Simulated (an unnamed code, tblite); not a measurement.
# Cr(NH2)3 (CrN3H6): spin states and exact exchange

Is the quartet the ground state of Cr(NH2)3 (CrN3H6)? Other spin states are computed and compared level by level.

Computed with the unnamed code, Gaussian basis. Level: as each input shows.

Plan: doublet, relaxed (GFN1-xTB, GFN2-xTB, PBE0-D4/def2-TZVP, PBE-D4/def2-TZVP, r2SCAN-D4/def2-TZVP, ωB97X-V/def2-TZVP, BLYP-D4/def2-TZVP, B2PLYP/def2-TZVP, BHLYP-D4/def2-TZVP, CAM-B3LYP-D4/def2-TZVP, PBE+10HF/def2-SVP, PBE+15HF/def2-SVP, PBE+40HF/def2-SVP, HF/STO-3G, CCSD(T)/def2-TZVP); the quartet's energies come from earlier runs.

### Step 1. The geometry

The geometry is that of the quartet, from an earlier relaxation (r2SCAN-D4/def2-SVP).

10 atoms, charge 0, spin multiplicity 4.

Atoms are counted from 1 here; the program's logs count them from 0.

Bond lengths: Cr1–N2 1.834 Å, Cr1–N5 1.834 Å, Cr1–N8 1.834 Å, N2–H3 1.019 Å, N2–H4 1.019 Å, N5–H6 1.019 Å, N5–H7 1.019 Å, N8–H9 1.019 Å, N8–H10 1.019 Å. Angles: N2–Cr1–N5 120.0°, N2–Cr1–N8 120.0°, N5–Cr1–N8 120.0°, Cr1–N2–H3 125.4°, Cr1–N2–H4 125.4°, H3–N2–H4 109.2°, Cr1–N5–H6 125.4°, Cr1–N5–H7 125.4°, H6–N5–H7 109.2°, Cr1–N8–H9 125.4°, Cr1–N8–H10 125.4°, H9–N8–H10 109.2°.

Formally the metal is d3. No spin-orbit coupling is included.

### Step 2. Relaxing the doublet

The input, in.yaml:

```yaml
crystal:
  periodic: [false, false, false]
  atoms:
    - {symbol: Cr, position_ang: [0.000043, 0.000133, -0.000318]}
    - {symbol: N, position_ang: [1.833888, -0.005765, -0.009457]}
    - {symbol: H, position_ang: [2.419789, -0.334086, -0.776188]}
    - {symbol: H, position_ang: [2.429453, 0.318654, 0.751630]}
    - {symbol: N, position_ang: [-0.912122, 1.591063, 0.004810]}
    - {symbol: H, position_ang: [-1.485352, 1.940868, 0.771673]}
    - {symbol: H, position_ang: [-0.927089, 2.265925, -0.759018]}
    - {symbol: N, position_ang: [-0.921695, -1.585113, 0.004577]}
    - {symbol: H, position_ang: [-0.931975, -2.260008, 0.768459]}
    - {symbol: H, position_ang: [-1.504928, -1.931682, -0.756169]}
basis:
  gaussian: {orbitals: def2-SVP}
magnetization: {spin_polarized: true, initial_magnetization: 1}
hamiltonian: {xc: r2scan, dispersion: d4}
scf: {lower_state_search: "off"}
output: {orbitals: {seedname: orbitals}}
relax: {f_tol: 0.02, max_steps: 100}
```

On the command line:

```console
$ dft run in.yaml --threads 4 --pin off --events-out ev --progress --plain --max-ram 8704MiB
```

Standard output, shortened:

```text
Functional definition: r2SCAN
  name "r2SCAN"
  cite "Furness, Kaplan, Ning, Perdew & Sun, J. Phys. Chem. Lett. 11, 8208 (2020) doi:10.1021/acs.jpclett.0c02405"
  cite "Furness, Kaplan, Ning, Perdew & Sun, J. Phys. Chem. Lett. 11, 9248 (2020) doi:10.1021/acs.jpclett.0c03077"
  parent r2scan
[...]
1261 factors; their error is unknown
[...]
mean field -32979.47505278 eV, -1211.9733538986 hartree, gradient 2.3e-6 eV, S^2 1.759083; 0 other end points of the search recorded, 0 dependent functions left out
[...]
reference -32979.47507742 eV, -1211.9733548040 hartree; 26, 25 occupied and 77, 78 virtual orbitals, 1261 factors
relax step   1: F+E_penalty+E_count = -32979.52142402 eV  Δ(F+E_penalty+E_count) = +0.000e0 eV  max|allowed force component| = 2.132e-1 eV/Å  Δτ_max = 0.0000 Å  (74 SCF iters, accepted)
[...]
relax step   3: F+E_penalty+E_count = -32979.53005544 eV  Δ(F+E_penalty+E_count) = -1.802e-3 eV  max|allowed force component| = 2.542e-2 eV/Å  Δτ_max = 0.0356 Å  (29 SCF iters, accepted)
[...]
relax step   4: F+E_penalty+E_count = -32979.53024953 eV  Δ(F+E_penalty+E_count) = -1.941e-4 eV  max|allowed force component| = 7.053e-3 eV/Å  Δτ_max = 0.0116 Å  (26 SCF iters, accepted)
Total energy: -32979.53027378 eV, -1211.9753832329 hartree
Atom 0 at    -0.000021    -0.000005     0.000018 Å, force    -0.000047    -0.000122    -0.000222 eV/Å
Atom 1 at     1.823850    -0.005577    -0.009368 Å, force     0.004795    -0.000005    -0.000066 eV/Å
Atom 2 at     2.408518    -0.252185    -0.807217 Å, force     0.001019     0.003252     0.007053 eV/Å
Atom 3 at     2.418121     0.237520     0.782436 Å, force     0.001118    -0.003240    -0.006944 eV/Å
Atom 4 at    -0.907129     1.582337     0.004761 Å, force    -0.002412     0.004124     0.000206 eV/Å
Atom 5 at    -1.408740     1.971853     0.802178 Å, force     0.002255     0.002561    -0.007030 eV/Å
Atom 6 at    -0.991799     2.215665    -0.789550 Å, force    -0.003300    -0.000677     0.006922 eV/Å
Atom 7 at    -0.916770    -1.576788     0.004584 Å, force    -0.002346    -0.004020     0.000098 eV/Å
Atom 8 at    -0.997093    -2.209597     0.799764 Å, force    -0.003422     0.000683    -0.007045 eV/Å
Atom 9 at    -1.428926    -1.963232    -0.787607 Å, force     0.002340    -0.002556     0.007027 eV/Å
Dipole moment:     0.000064     0.000028     0.000019 e Å
Checks for a lower state left out: stability, starts, cluster_reference, orbital_swaps, neighbouring_geometries, increment
```

It took 7.5 s on 4 threads of Intel Xeon 6975P-C, shared host.

Step by step:

| step | energy from step 1 (eV) | largest force component (eV/Å) |
| --- | --- | --- |
| 1 | 0.0000 | 0.2132 |
| 2 | -0.0068 | 0.0480 |
| 3 | -0.0086 | 0.0254 |
| 4 | -0.0088 | 0.0071 |

Distances of close pairs at the start and the end, largest changes first:

| bond | before (Å) | after (Å) | change (Å) |
| --- | --- | --- | --- |
| Cr1–N2 | 1.834 | 1.824 | -0.010 |
| Cr1–N5 | 1.834 | 1.824 | -0.010 |
| Cr1–N8 | 1.834 | 1.824 | -0.010 |
| N2–H3 | 1.019 | 1.019 | +0.000 |
| N8–H10 | 1.019 | 1.019 | +0.000 |
| N5–H6 | 1.019 | 1.019 | +0.000 |
| N5–H7 | 1.019 | 1.019 | +0.000 |
| N8–H9 | 1.019 | 1.019 | +0.000 |

### Step 3. Doublet, first pass, PBE0-D4/def2-SVP

start.molden holds the orbitals of an earlier run on this state, given as this run's starting guess.

The input, in.yaml:

```yaml
crystal:
  periodic: [false, false, false]
  atoms:
    - {symbol: Cr, position_ang: [-0.000021, -0.000005, 0.000018]}
    - {symbol: N, position_ang: [1.823850, -0.005577, -0.009368]}
    - {symbol: H, position_ang: [2.408518, -0.252185, -0.807217]}
    - {symbol: H, position_ang: [2.418121, 0.237520, 0.782436]}
    - {symbol: N, position_ang: [-0.907129, 1.582337, 0.004761]}
    - {symbol: H, position_ang: [-1.408740, 1.971853, 0.802178]}
    - {symbol: H, position_ang: [-0.991799, 2.215665, -0.789550]}
    - {symbol: N, position_ang: [-0.916770, -1.576788, 0.004584]}
    - {symbol: H, position_ang: [-0.997093, -2.209597, 0.799764]}
    - {symbol: H, position_ang: [-1.428926, -1.963232, -0.787607]}
basis:
  gaussian: {orbitals: def2-SVP, initial_orbitals: start.molden}
magnetization: {spin_polarized: true, initial_magnetization: 1}
hamiltonian: {xc: pbe0, dispersion: d4}
output: {orbitals: {seedname: orbitals}}
```

Same command.

Standard output, shortened:

```text
Functional definition: PBE0
  name "PBE0"
  cite "Adamo & Barone, J. Chem. Phys. 110, 6158 (1999) doi:10.1063/1.478522"
  cite "Perdew, Burke & Ernzerhof, Phys. Rev. Lett. 77, 3865 (1996) doi:10.1103/PhysRevLett.77.3865"
  parent pbe
[...]
1099 factors; integrals over basis functions are off by at most 9.3e-4 eV
[...]
mean field -32970.97348973 eV, -1211.6609272191 hartree, gradient 1.2e-6 eV, S^2 1.759719; 7 other end points of the search recorded, 0 dependent functions left out
reference -32970.97353454 eV, -1211.6609288660 hartree; 26, 25 occupied and 77, 78 virtual orbitals, 1099 factors
Total energy: -32971.13274591 eV, -1211.6667797759 hartree
```

Wall time 8.5 s (4 threads of Intel Xeon 6975P-C, shared host).

HOMO -5.74 eV, LUMO -1.19 eV (over both spins); ⟨S²⟩ 1.760 (pure: 0.75). Doubts: spin contamination.

### Step 4. Doublet, GFN1-xTB

Tight binding, by tblite at 300 K electronic temperature and without a spin-polarisation term:

```python
tblite.interface.Calculator('GFN1-xTB', numbers, positions, charge=0, uhf=1).singlepoint()
```

Energy -398.4427 eV.

### Step 5. Doublet, GFN2-xTB

Tight binding, by tblite at 300 K electronic temperature and without a spin-polarisation term:

```python
tblite.interface.Calculator('GFN2-xTB', numbers, positions, charge=0, uhf=1).singlepoint()
```

Energy -374.6096 eV.

### Step 6. Doublet, PBE0-D4/def2-TZVP

in.yaml, as its differences from that of step 3:

```diff
@@ -14,5 +14,6 @@
 basis:
-  gaussian: {orbitals: def2-SVP, initial_orbitals: start.molden}
+  gaussian: {orbitals: def2-TZVP, initial_orbitals: start.molden}
 magnetization: {spin_polarized: true, initial_magnetization: 1}
 hamiltonian: {xc: pbe0, dispersion: d4}
+scf: {omitted_lower_state_checks: [starts]}
 output: {orbitals: {seedname: orbitals}}
```

Launched as before.

Standard output:

```text
Functional definition: PBE0
  name "PBE0"
  cite "Adamo & Barone, J. Chem. Phys. 110, 6158 (1999) doi:10.1063/1.478522"
  cite "Perdew, Burke & Ernzerhof, Phys. Rev. Lett. 77, 3865 (1996) doi:10.1103/PhysRevLett.77.3865"
  parent pbe
  parameter a = 0.25
  parameter kappa = 0.804
  parameter beta = 0.06672455060314922
  exchange = (1 - a)*pbe_x(kappa = kappa, mu = beta*pi^2/3) + a*exact_x
  correlation = pbe_c(beta = beta)
these checks for a lower state are left out or cut short: starts
1218 factors; their error is unknown
mean field evaluation 1: about -32977.2072 eV, gradient 8.8e1 eV
mean field evaluation 2: about -32980.3351 eV, gradient 3.8e0 eV
mean field evaluation 4: about -32980.6388 eV, gradient 2.7e-1 eV
mean field evaluation 8: about -32980.6391 eV, gradient 2.0e-5 eV
mean field -32980.63914501 eV, -1212.0161334990 hartree, gradient 7.1e-6 eV, S^2 1.758887; 0 other end points of the search recorded, 0 dependent functions left out
reference -32980.63918919 eV, -1212.0161351224 hartree; 26, 25 occupied and 148, 149 virtual orbitals, 1218 factors
Total energy: -32980.79840055 eV, -1212.0219860323 hartree
Checks for a lower state left out: starts
```

Run time: 8 s. Hardware: 4 threads of Intel Xeon 6975P-C, shared host; peak memory 0.76 GiB.

From the report: HOMO -6.02 eV, LUMO -1.52 eV (over both spins); ⟨S²⟩ 1.759 (pure: 0.75). Doubts: spin contamination.

### Step 7. Doublet, PBE-D4/def2-TZVP

in.yaml, as its differences from that of step 6:

```diff
@@ -16,3 +16,3 @@
 magnetization: {spin_polarized: true, initial_magnetization: 1}
-hamiltonian: {xc: pbe0, dispersion: d4}
+hamiltonian: {xc: pbe, dispersion: d4}
 scf: {omitted_lower_state_checks: [starts]}
```

Same command.

Standard output:

```text
Functional definition: PBE
  name "PBE"
  cite "Perdew, Burke & Ernzerhof, Phys. Rev. Lett. 77, 3865 (1996) doi:10.1103/PhysRevLett.77.3865"
  parent pbe
  parameter kappa = 0.804
  parameter beta = 0.06672455060314922
  exchange = pbe_x(kappa = kappa, mu = beta*pi^2/3)
  correlation = pbe_c(beta = beta)
these checks for a lower state are left out or cut short: starts
1158 factors; their error is unknown
mean field evaluation 1: about -32980.4186 eV, gradient 7.5e0 eV
mean field evaluation 2: about -32980.6533 eV, gradient 3.7e-1 eV
mean field evaluation 4: about -32980.6344 eV, gradient 2.4e-1 eV
mean field evaluation 8: about -32980.6345 eV, gradient 1.1e-5 eV
mean field -32980.63453494 eV, -1212.0159640820 hartree, gradient 2.5e-6 eV, S^2 1.757198; 0 other end points of the search recorded, 0 dependent functions left out
reference -32980.63459595 eV, -1212.0159663240 hartree; 26, 25 occupied and 148, 149 virtual orbitals, 1158 factors
Total energy: -32980.82255794 eV, -1212.0228737997 hartree
Checks for a lower state left out: starts
```

Wall time 6 s (4 threads of Intel Xeon 6975P-C, shared host).

From the report: HOMO -4.06 eV, LUMO -3.08 eV (over both spins); ⟨S²⟩ 1.757 (pure: 0.75). Doubts: spin contamination.

### Step 8. Doublet, r2SCAN-D4/def2-TZVP

in.yaml, as its differences from that of step 7:

```diff
@@ -16,3 +16,3 @@
 magnetization: {spin_polarized: true, initial_magnetization: 1}
-hamiltonian: {xc: pbe, dispersion: d4}
+hamiltonian: {xc: r2scan, dispersion: d4}
 scf: {omitted_lower_state_checks: [starts]}
```

Launched as before.

Standard output:

```text
Functional definition: r2SCAN
  name "r2SCAN"
  cite "Furness, Kaplan, Ning, Perdew & Sun, J. Phys. Chem. Lett. 11, 8208 (2020) doi:10.1021/acs.jpclett.0c02405"
  cite "Furness, Kaplan, Ning, Perdew & Sun, J. Phys. Chem. Lett. 11, 9248 (2020) doi:10.1021/acs.jpclett.0c03077"
  parent r2scan
  parameter k0 = 0.174
  parameter k1 = 0.065
  parameter a1 = 4.9479
  exchange = r2scan_x(k0 = k0, k1 = k1, a1 = a1)
  correlation = r2scan_c
these checks for a lower state are left out or cut short: starts
1158 factors; their error is unknown
mean field evaluation 1: about -32989.0575 eV, gradient 4.1e0 eV
mean field evaluation 2: about -32989.1418 eV, gradient 1.3e-1 eV
mean field evaluation 4: about -32989.1227 eV, gradient 1.6e-3 eV
mean field evaluation 8: about -32989.1227 eV, gradient 1.7e-5 eV
mean field -32989.12266555 eV, -1212.3278971283 hartree, gradient 7.2e-6 eV, S^2 1.758888; 0 other end points of the search recorded, 0 dependent functions left out
reference -32989.12268992 eV, -1212.3278980241 hartree; 26, 25 occupied and 148, 149 virtual orbitals, 1158 factors
Total energy: -32989.16924255 eV, -1212.3296088019 hartree
Checks for a lower state left out: starts
```

It took 9 s on 4 threads of Intel Xeon 6975P-C, shared host.

Report: HOMO -4.53 eV, LUMO -2.42 eV (over both spins); ⟨S²⟩ 1.759 (pure: 0.75). Doubts: spin contamination.

### Step 9. Doublet, ωB97X-V/def2-TZVP

in.yaml, as its differences from that of step 8:

```diff
@@ -16,3 +16,3 @@
 magnetization: {spin_polarized: true, initial_magnetization: 1}
-hamiltonian: {xc: r2scan, dispersion: d4}
+hamiltonian: {xc: {name: wB97X-V}}
 scf: {omitted_lower_state_checks: [starts]}
```

Launched as before.

Standard output, shortened:

```text
Functional definition: wB97X-V
  name "wB97X-V"
  cite "Mardirossian & Head-Gordon, Phys. Chem. Chem. Phys. 16, 9904 (2014) doi:10.1039/C3CP54374A"
  cite "Becke, J. Chem. Phys. 107, 8554 (1997) doi:10.1063/1.475007"
  cite "Vydrov & Van Voorhis, J. Chem. Phys. 133, 244103 (2010) doi:10.1063/1.3521275"
[...]
      + integral(e_c_pw_opposite_spin*poly(b97_u_opposite, cos0, cos1)) + vv10(b, c)
[...]
1200 factors; their error is unknown
310 factors; integrals over basis functions are off by at most 2.0e-5 eV
[...]
mean field -32986.22508204 eV, -1212.2214128984 hartree, gradient 6.5e-6 eV, S^2 1.755666; 0 other end points of the search recorded, 0 dependent functions left out
reference -32986.22508018 eV, -1212.2214128304 hartree; 26, 25 occupied and 148, 149 virtual orbitals, 1200 factors
Total energy: -32986.22508018 eV, -1212.2214128304 hartree
Checks for a lower state left out: starts
```

Wall time 21 s (4 threads of Intel Xeon 6975P-C, shared host); peak memory 0.97 GiB.

HOMO -8.42 eV, LUMO 0.44 eV (over both spins); ⟨S²⟩ 1.756 (pure: 0.75). Doubts: spin contamination.

### Step 10. Doublet, BLYP-D4/def2-TZVP

in.yaml, as its differences from that of step 9:

```diff
@@ -16,3 +16,3 @@
 magnetization: {spin_polarized: true, initial_magnetization: 1}
-hamiltonian: {xc: {name: wB97X-V}}
+hamiltonian: {xc: {name: BLYP}, dispersion: d4}
 scf: {omitted_lower_state_checks: [starts]}
```

Same command.

Standard output:

```text
Functional definition: BLYP
  name "BLYP"
  cite "Becke, Phys. Rev. A 38, 3098 (1988) doi:10.1103/PhysRevA.38.3098"
  cite "Lee, Yang & Parr, Phys. Rev. B 37, 785 (1988) doi:10.1103/PhysRevB.37.785"
  parameter beta = 0.0042
  parameter a = 0.04918
  parameter b = 0.132
  parameter c = 0.2533
  parameter d = 0.349
  exchange = b88_x(beta = beta)
  correlation = lyp_c(a = a, b = b, c = c, d = d)
these checks for a lower state are left out or cut short: starts
1158 factors; their error is unknown
mean field evaluation 1: about -32991.7884 eV, gradient 1.0e1 eV
mean field evaluation 2: about -32992.1462 eV, gradient 4.0e-1 eV
mean field evaluation 4: about -32992.1292 eV, gradient 2.4e-1 eV
mean field evaluation 8: about -32992.1293 eV, gradient 8.9e-6 eV
mean field -32992.12934228 eV, -1212.4383904603 hartree, gradient 4.4e-6 eV, S^2 1.755867; 0 other end points of the search recorded, 0 dependent functions left out
reference -32992.12973335 eV, -1212.4384048318 hartree; 26, 25 occupied and 148, 149 virtual orbitals, 1158 factors
Total energy: -32992.53799446 eV, -1212.4534081509 hartree
Checks for a lower state left out: starts
```

It took 4.2 s on 4 threads of Intel Xeon 6975P-C, shared host.

From the report: HOMO -3.98 eV, LUMO -3.00 eV (over both spins); ⟨S²⟩ 1.756 (pure: 0.75). Doubts: spin contamination.

### Step 11. Doublet, B2PLYP/def2-TZVP

in.yaml, as its differences from that of step 10:

```diff
@@ -16,4 +16,3 @@
 magnetization: {spin_polarized: true, initial_magnetization: 1}
-hamiltonian: {xc: {name: BLYP}, dispersion: d4}
+hamiltonian: {xc: {name: B2PLYP}}
 scf: {omitted_lower_state_checks: [starts]}
-output: {orbitals: {seedname: orbitals}}
```

Launched as before.

Standard output, shortened:

```text
Functional definition: B2PLYP
  name "B2PLYP"
  cite "Grimme, J. Chem. Phys. 124, 034108 (2006) doi:10.1063/1.2148954"
  cite "Becke, Phys. Rev. A 38, 3098 (1988) doi:10.1103/PhysRevA.38.3098"
  cite "Lee, Yang & Parr, Phys. Rev. B 37, 785 (1988) doi:10.1103/PhysRevB.37.785"
[...]
1318 factors; integrals over basis functions are off by at most 1.1e-3 eV
[...]
mean field -32972.77994993 eV, -1211.7273134068 hartree, gradient 2.5e-6 eV, S^2 1.759094; 0 other end points of the search recorded, 0 dependent functions left out
8 core orbitals not correlated: weight in the atoms' cores, before any rotation towards them, 1.000 or more for the frozen orbitals, at most 0.000 for the correlated occupied ones
reference -32972.78013058 eV, -1211.7273200458 hartree; 18, 17 occupied and 148, 149 virtual orbitals, 1318 factors
second order -36.53498660 eV of doubles, -0.00000000 eV of singles
Total energy: -32982.64457697 eV, -1212.0898317640 hartree
Checks for a lower state left out: starts
```

Run time: 7 s. Hardware: 4 threads of Intel Xeon 6975P-C, shared host.

Report: ⟨S²⟩ 1.759 (pure: 0.75). Doubts: spin contamination.

### Step 12. Doublet, BHLYP-D4/def2-TZVP

in.yaml, as its differences from that of step 11:

```diff
@@ -16,3 +16,4 @@
 magnetization: {spin_polarized: true, initial_magnetization: 1}
-hamiltonian: {xc: {name: B2PLYP}}
+hamiltonian: {xc: {name: BHLYP}, dispersion: d4}
 scf: {omitted_lower_state_checks: [starts]}
+output: {orbitals: {seedname: orbitals}}
```

Launched as before.

Standard output:

```text
Functional definition: BHLYP
  name "BHLYP"
  cite "Becke, J. Chem. Phys. 98, 1372 (1993) doi:10.1063/1.464304"
  cite "Becke, Phys. Rev. A 38, 3098 (1988) doi:10.1103/PhysRevA.38.3098"
  cite "Lee, Yang & Parr, Phys. Rev. B 37, 785 (1988) doi:10.1103/PhysRevB.37.785"
  parameter a = 0.5
  exchange = (1 - a)*b88_x + a*exact_x
  correlation = lyp_c
these checks for a lower state are left out or cut short: starts
1321 factors; their error is unknown
mean field evaluation 1: about -32987.0258 eV, gradient 6.1e0 eV
mean field evaluation 2: about -32987.2078 eV, gradient 2.8e-1 eV
mean field evaluation 4: about -32987.5314 eV, gradient 2.9e-3 eV
mean field evaluation 8: about -32987.5314 eV, gradient 3.8e-5 eV
mean field -32987.53137907 eV, -1212.2694184289 hartree, gradient 6.9e-6 eV, S^2 1.757924; 0 other end points of the search recorded, 0 dependent functions left out
reference -32987.53157238 eV, -1212.2694255330 hartree; 26, 25 occupied and 148, 149 virtual orbitals, 1321 factors
Total energy: -32987.76742869 eV, -1212.2780930924 hartree
Checks for a lower state left out: starts
```

It took 9 s on 4 threads of Intel Xeon 6975P-C, shared host; peak memory 0.78 GiB.

From the report: HOMO -7.27 eV, LUMO -0.44 eV (over both spins); ⟨S²⟩ 1.758 (pure: 0.75). Doubts: spin contamination.

### Step 13. Doublet, CAM-B3LYP-D4/def2-TZVP

in.yaml, as its differences from that of step 12:

```diff
@@ -16,3 +16,3 @@
 magnetization: {spin_polarized: true, initial_magnetization: 1}
-hamiltonian: {xc: {name: BHLYP}, dispersion: d4}
+hamiltonian: {xc: {name: CAM-B3LYP}, dispersion: d4}
 scf: {omitted_lower_state_checks: [starts]}
```

Launched as before.

Standard output, shortened:

```text
Functional definition: CAM-B3LYP
  name "CAM-B3LYP"
  cite "Yanai, Tew & Handy, Chem. Phys. Lett. 393, 51 (2004) doi:10.1016/j.cplett.2004.06.011"
  cite "Iikura, Tsuneda, Yanai & Hirao, J. Chem. Phys. 115, 3540 (2001) doi:10.1063/1.1383587"
  cite "Becke, Phys. Rev. A 38, 3098 (1988) doi:10.1103/PhysRevA.38.3098"
  cite "Lee, Yang & Parr, Phys. Rev. B 37, 785 (1988) doi:10.1103/PhysRevB.37.785"
  cite "Vosko, Wilk & Nusair, Can. J. Phys. 58, 1200 (1980) doi:10.1139/p80-159"
[...]
  # Exact exchange under (alpha + beta erf(omega r))/r, Becke's under what is left of 1/r.
[...]
1215 factors; their error is unknown
343 factors; integrals over basis functions are off by at most 1.9e-5 eV
[...]
mean field -32991.09964751 eV, -1212.4005498755 hartree, gradient 4.5e-6 eV, S^2 1.756433; 0 other end points of the search recorded, 0 dependent functions left out
reference -32991.09978875 eV, -1212.4005550661 hartree; 26, 25 occupied and 148, 149 virtual orbitals, 1215 factors
Total energy: -32991.26173112 eV, -1212.4065063384 hartree
Checks for a lower state left out: starts
```

Run time: 8.5 s. Hardware: 4 threads of Intel Xeon 6975P-C, shared host; peak memory 0.84 GiB.

From the report: HOMO -7.46 eV, LUMO -0.60 eV (over both spins); ⟨S²⟩ 1.756 (pure: 0.75). Doubts: spin contamination.

### Step 14. Doublet, PBE+10HF/def2-SVP

in.yaml, as its differences from that of step 13:

```diff
@@ -14,5 +14,5 @@
 basis:
-  gaussian: {orbitals: def2-TZVP, initial_orbitals: start.molden}
+  gaussian: {orbitals: def2-SVP, initial_orbitals: start.molden}
 magnetization: {spin_polarized: true, initial_magnetization: 1}
-hamiltonian: {xc: {name: CAM-B3LYP}, dispersion: d4}
+hamiltonian: {xc: {text: "exchange = 0.90*pbe_x + 0.10*exact_x\ncorrelation = pbe_c"}}
 scf: {omitted_lower_state_checks: [starts]}
```

The command is unchanged.

Standard output:

```text
Functional definition: unnamed
  exchange = 0.90*pbe_x + 0.10*exact_x
  correlation = pbe_c
these checks for a lower state are left out or cut short: starts
1099 factors; integrals over basis functions are off by at most 9.3e-4 eV
mean field evaluation 1: about -32970.2844 eV, gradient 8.8e0 eV
mean field evaluation 2: about -32970.7429 eV, gradient 3.3e-1 eV
mean field evaluation 4: about -32970.8316 eV, gradient 5.2e-3 eV
mean field evaluation 8: about -32970.8316 eV, gradient 2.3e-5 eV
mean field -32970.83160491 eV, -1211.6557130482 hartree, gradient 9.9e-6 eV, S^2 1.758478; 0 other end points of the search recorded, 0 dependent functions left out
reference -32970.83166835 eV, -1211.6557153794 hartree; 26, 25 occupied and 77, 78 virtual orbitals, 1099 factors
Total energy: -32970.83166835 eV, -1211.6557153794 hartree
Checks for a lower state left out: starts
```

Wall time 2.5 s (4 threads of Intel Xeon 6975P-C, shared host).

Report: HOMO -4.48 eV, LUMO -2.04 eV (over both spins); ⟨S²⟩ 1.758 (pure: 0.75). Doubts: spin contamination.

(Part 1 of 2 ends here.)
